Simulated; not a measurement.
# AlCu₃: two normal modes frozen in, part 3 of 3

A grid of calculations on AlCu₃ (Fm-3m, No. 225; 4 atoms in the cell), to see where the energy is lowest and how it rises around there.

DFT PBEsol, scalar-relativistic, plane waves, PAW.

## (14) The run at (−0.062 Å, 0.000 Å)

input.yaml reads:

```yaml
crystal:
  lattice:
    - [0.0, 2.8833694744, 2.8833694744]
    - [2.8833694744, 0.0, 2.8833694744]
    - [2.8833694744, 2.8833694744, 0.0]
  atoms:
    - { symbol: Al, position: [0.0, 0.0, 0.0] }
    - { symbol: Cu, position: [0.5, 0.5, 0.5] }
    - { symbol: Cu, position: [0.2607513103, 0.2392486897, 0.2392486897] }
    - { symbol: Cu, position: [0.7392486897, 0.7607513103, 0.7607513103] }
basis:
  ecutwfc: 520.0
kpoints:
  mp_grid: { grid: [12, 12, 12] }
hamiltonian:
  xc: pbesol
  pseudopotentials: { kind: paw, paw: { folder: soft_1 } }
scf:
  occupations: { method: gaussian, width: 0.15 }
output:
  forces: true
  stress: true
  eigenvalues: true
  write_density: true
  write_potential: true
  elf: true
  volumetric_format: npy
```

Launch:

```
$ dft run input.yaml --threads 2 --pin off --max-ram 4096MiB --backend cpu --events-out ev --progress --plain --runs-dir out
```

Output:

```text
[... 38 lines left out ...]
SCF 1 converged in 11 iterations: F = -20291.588820 eV  dr2 = 9.81e-9
SCF converged after 11 iterations
Free energy (F): -20291.588820 eV
Harris-Foulkes:  -20291.588820 eV  (|F-HF|=4.82e-9)
Internal energy: -20291.577592 eV  (E = F + TS)
E sigma→0 (E₀):  -20291.583206 eV
Entropy (-TS):   -0.011228 eV (-2.807 meV/atom)
Fermi energy:    15.058081 eV
--- Per-component energies (eV) ---
  E_band       = -1171.846243
  E_kinetic    = 812.533709
  E_local      = -15237.091044  (includes V_loc(G=0)·N_el)
  E_nonlocal   = 2679.937995
  E_hartree    = 6544.972910
  E_xc         = -246.110577
  E_vxc        = -299.919404  (∫ρ·V_xc dr)
  E_paw        = -5789.662490  (= ΣΔE_a)
  E_vpaw       = -2217.244912  (= ΣTr[D̂ρ^β])
  E_aug_tail   = 0.001048  (compensation charges beyond the density's cutoff)
  E_ewald      = -9056.796890
  E_core_change = 0.637747  (= ΣΔE_core)
  E_smearing   = -0.011228  (= −TS)
  E_closure    = 0.000000  (closes the sum)
  Σ components = -20291.588820   (vs F -20291.588820, Δ=0.00e0)
--- Forces (eV/Å), atoms counted from 1 ---
  atom   1  Al     0.00000000    -0.00000000     0.00000000
  atom   2  Cu     0.00000000    -0.00000000    -0.00000000
  atom   3  Cu     0.39342900    -0.00000000     0.00000000
  atom   4  Cu    -0.39342900     0.00000000    -0.00000000
  max |Σ_I F_I| component: 5.55e-17 eV/Å
--- Stress (GPa, compression-positive) ---
        0.346243      -0.000000       0.000000
       -0.000000       0.356244      -0.001753
        0.000000      -0.001753       0.356244
  P = ⅓ Tr σ = 0.3529 GPa (3.529 kbar)
--- Band table (eV; the first three rows and the last of 280) ---
  k-point 0: bands = ["-97.8522", "-97.8495", "-97.5289", "-55.3890", "-55.3797", "-55.3783", "-55.3676", "-55.3657", "-55.3594", "-55.0585", "-55.0497", "-55.0401", "4.3594", "10.3065", "10.3095", "10.3671", "10.4035", "10.4182", "11.2352", "11.2353", "11.2527", "12.2361", "12.2728", "12.3220", "12.4578", "12.4600", "12.5804", "12.5914", "18.7406", "18.7907", "18.8610", "19.1495", "19.2308", "19.2790", "20.2176", "21.5226"]
  k-point 1: bands = ["-97.8521", "-97.8495", "-97.5289", "-55.3888", "-55.3798", "-55.3784", "-55.3679", "-55.3656", "-55.3591", "-55.0586", "-55.0496", "-55.0401", "4.4559", "10.2757", "10.2763", "10.3687", "10.4421", "10.4823", "11.2257", "11.2304", "11.2551", "12.1583", "12.2079", "12.2620", "12.4952", "12.5032", "12.5734", "12.5858", "17.4550", "18.3457", "18.4265", "19.4823", "19.5946", "19.6791", "20.8153", "21.5197"]
  k-point 2: bands = ["-97.8520", "-97.8496", "-97.5290", "-55.3885", "-55.3804", "-55.3787", "-55.3684", "-55.3654", "-55.3585", "-55.0589", "-55.0495", "-55.0399", "4.7433", "10.2398", "10.2667", "10.2680", "10.5681", "10.6139", "11.2008", "11.2055", "11.2180", "11.9833", "12.0705", "12.1458", "12.5182", "12.5564", "12.5733", "12.5910", "15.8832", "17.9293", "17.9972", "19.2550", "19.8450", "19.8707", "21.0788", "21.4967"]
  k-point 279: bands = ["-97.8510", "-97.8504", "-97.5292", "-55.3888", "-55.3853", "-55.3786", "-55.3694", "-55.3599", "-55.3588", "-55.0600", "-55.0477", "-55.0400", "8.4287", "9.2081", "9.3052", "9.7652", "10.9706", "11.1087", "11.1598", "11.2233", "11.4143", "11.4314", "11.7824", "12.0265", "12.5008", "12.5284", "12.6898", "12.6993", "12.8682", "12.9299", "13.2175", "20.4174", "20.7163", "20.7901", "20.8642", "26.2344"]
```

Wall time 13 s (2 threads of Intel Xeon 6975P-C (Granite Rapids), shared host); peak memory 0.73 GiB.

Axes a, b and c in the maps are those of this run's conventional cell (a, b, c = 4.078, 4.078, 5.767 Å).

Density in a lattice plane of the grid's cell (edges 4.08 and 5.77 Å, at 0.000 of the third edge), which holds Al and Cu.

Values in e/Å³, 12 rows by 8 columns:
```
 0.10  0.18  0.28  0.41  0.68  0.41  0.28  0.18
 0.21  0.23  0.35  2.70 14.60  2.77  0.35  0.23
 0.23  0.22  0.36  8.39 65.74  8.53  0.35  0.21
 0.42  0.32  0.30  1.49  5.59  1.50  0.29  0.31
11.23  2.26  0.30  0.28  0.38  0.28  0.30  2.25
71.75  9.48  0.32  0.19  0.22  0.19  0.32  9.48
11.23  2.25  0.30  0.28  0.38  0.28  0.30  2.26
 0.42  0.31  0.29  1.50  5.59  1.49  0.30  0.32
 0.23  0.21  0.35  8.53 65.74  8.39  0.36  0.22
 0.21  0.23  0.35  2.77 14.60  2.70  0.35  0.23
 0.10  0.18  0.28  0.41  0.68  0.41  0.28  0.18
 0.05  0.11  0.24  0.24  0.24  0.24  0.24  0.11
```
Columns run along the first of these edges and rows up along the second, over one cell in 8 and 12 even steps from the bottom left corner. Atoms in the plane (fractional): Al at (0.00, 0.00), Cu at (0.00, 0.50), Cu at (0.50, 0.24), Cu at (0.50, 0.76).

ELF in the same plane.

Ten even steps from ' ' (0.04) to '@' (0.89):
```
    ..==++==::::..::::==++==..  
  ..--++++--..........--++++--..
====++++--::..........::--++++==
++++==--::....==**==....::--==++
------::......++@@++......::----
..::::::......::--::......::::::
......::::..............::::....
........::::..........::::......
++--......::::::::::::::......--
@@**::....::::::::::::::....::**
++--......::::::::::::::......--
........::::..........::::......
......::::..............::::....
..::::::......::--::......::::::
------::......++@@++......::----
++++==--::....==**==....::--==++
====++++--::..........::--++++==
  ..--++++--..........--++++--..
    ..==++==::::..::::==++==..  
@@..  --++++----::----++++--  ..
```
Columns run along the first of these edges and rows up along the second, over one cell in 16 and 20 even steps from the bottom left corner. Atoms in the plane (fractional): Al at (0.00, 0.00), Cu at (0.00, 0.50), Cu at (0.50, 0.24), Cu at (0.50, 0.76).

Both are smooth fields of the valence electrons: close to the nuclei they are not physical.

Outside the cores ELF peaks at 0.55 in the shell around Al, 1.0 Å from Al.

That is 24 meV from the zero.

## (15) All points together

21 points were computed, 100 more follow by symmetry. Energies in meV, from the relaxed high-symmetry cell:

```tsv
amplitude of mode 5 (163 cm⁻¹), largest displacement (Å) ↓, amplitude of mode 4 (163 cm⁻¹), largest displacement (Å) →	−0.155	−0.124	−0.093	−0.062	−0.031	0.000	0.031	0.062	0.093	0.124	0.155
0.155	322	261	216	184	165	159	165	184	216	261	322
0.124	261	201	156	124	106	100	106	124	156	201	261
0.093	216	156	111	79	61	55	61	79	111	156	216
0.062	184	124	79	48	30	24	30	48	79	124	184
0.031	165	106	61	30	12	6	12	30	61	106	165
0.000	159	100	55	24	6	0	6	24	55	100	159
−0.031	165	106	61	30	12	6	12	30	61	106	165
−0.062	184	124	79	48	30	24	30	48	79	124	184
−0.093	216	156	111	79	61	55	61	79	111	156	216
−0.124	261	201	156	124	106	100	106	124	156	201	261
−0.155	322	261	216	184	165	159	165	184	216	261	322
```

On the same grid, largest force on an atom (eV/Å):

| amplitude of mode 5 (163 cm⁻¹), largest displacement (Å) ↓, amplitude of mode 4 (163 cm⁻¹), largest displacement (Å) → | −0.155 | −0.124 | −0.093 | −0.062 | −0.031 | 0.000 | 0.031 | 0.062 | 0.093 | 0.124 | 0.155 |
| --- | --- | --- | --- | --- | --- | --- | --- | --- | --- | --- | --- |
| 0.155 | 1.58 | 1.40 | 1.26 | 1.17 | 1.11 | 1.09 | 1.11 | 1.17 | 1.26 | 1.40 | 1.58 |
| 0.124 | 1.40 | 1.20 | 1.04 | 0.93 | 0.86 | 0.83 | 0.86 | 0.93 | 1.04 | 1.20 | 1.40 |
| 0.093 | 1.26 | 1.04 | 0.86 | 0.73 | 0.64 | 0.60 | 0.64 | 0.73 | 0.86 | 1.04 | 1.26 |
| 0.062 | 1.17 | 0.93 | 0.73 | 0.56 | 0.44 | 0.39 | 0.44 | 0.56 | 0.73 | 0.93 | 1.17 |
| 0.031 | 1.11 | 0.86 | 0.64 | 0.44 | 0.27 | 0.19 | 0.27 | 0.44 | 0.64 | 0.86 | 1.11 |
| 0.000 | 1.09 | 0.83 | 0.60 | 0.39 | 0.19 | 0.00 | 0.19 | 0.39 | 0.60 | 0.83 | 1.09 |
| −0.031 | 1.11 | 0.86 | 0.64 | 0.44 | 0.27 | 0.19 | 0.27 | 0.44 | 0.64 | 0.86 | 1.11 |
| −0.062 | 1.17 | 0.93 | 0.73 | 0.56 | 0.44 | 0.39 | 0.44 | 0.56 | 0.73 | 0.93 | 1.17 |
| −0.093 | 1.26 | 1.04 | 0.86 | 0.73 | 0.64 | 0.60 | 0.64 | 0.73 | 0.86 | 1.04 | 1.26 |
| −0.124 | 1.40 | 1.20 | 1.04 | 0.93 | 0.86 | 0.83 | 0.86 | 0.93 | 1.04 | 1.20 | 1.40 |
| −0.155 | 1.58 | 1.40 | 1.26 | 1.17 | 1.11 | 1.09 | 1.11 | 1.17 | 1.26 | 1.40 | 1.58 |

## (16) What came out

What follows sums up all 3 parts. Changes of volume or cell count from the first structure of part 1.

| quantity | value |
| --- | --- |
| relaxed cell (conventional) | a = 5.767 Å, b = 5.767 Å, c = 5.767 Å, α = 90.00°, β = 90.00°, γ = 90.00° |
| space group (0.01 Å) | Fm-3m (No. 225) |
| volume | 11.99 Å³/atom |
| lowest point | (0.000 Å, 0.000 Å), 0 meV |
| highest computed point | (−0.155 Å, −0.155 Å), 322 meV above the lowest |
| modes | 12 from 0 to 299 cm⁻¹ |
| largest force on an atom (eV/Å) | 0.00 at (0.000 Å, 0.000 Å) to 1.58 at (−0.155 Å, −0.155 Å); 0.00 at the lowest point |
| time for all points | 8.4 min on 2 threads, shared host |

The volume hardly moved (-0.5 %). The cell is stable against its own zone-centre modes, which says nothing of other wave vectors. The lowest computed point is at (0.000 Å, 0.000 Å), which is the relaxed high-symmetry cell itself. No other kind of well shows on this grid. The highest computed point, (−0.155 Å, −0.155 Å), lies 322 meV above the lowest. Round the minimum the two coordinates are nearly uncoupled.
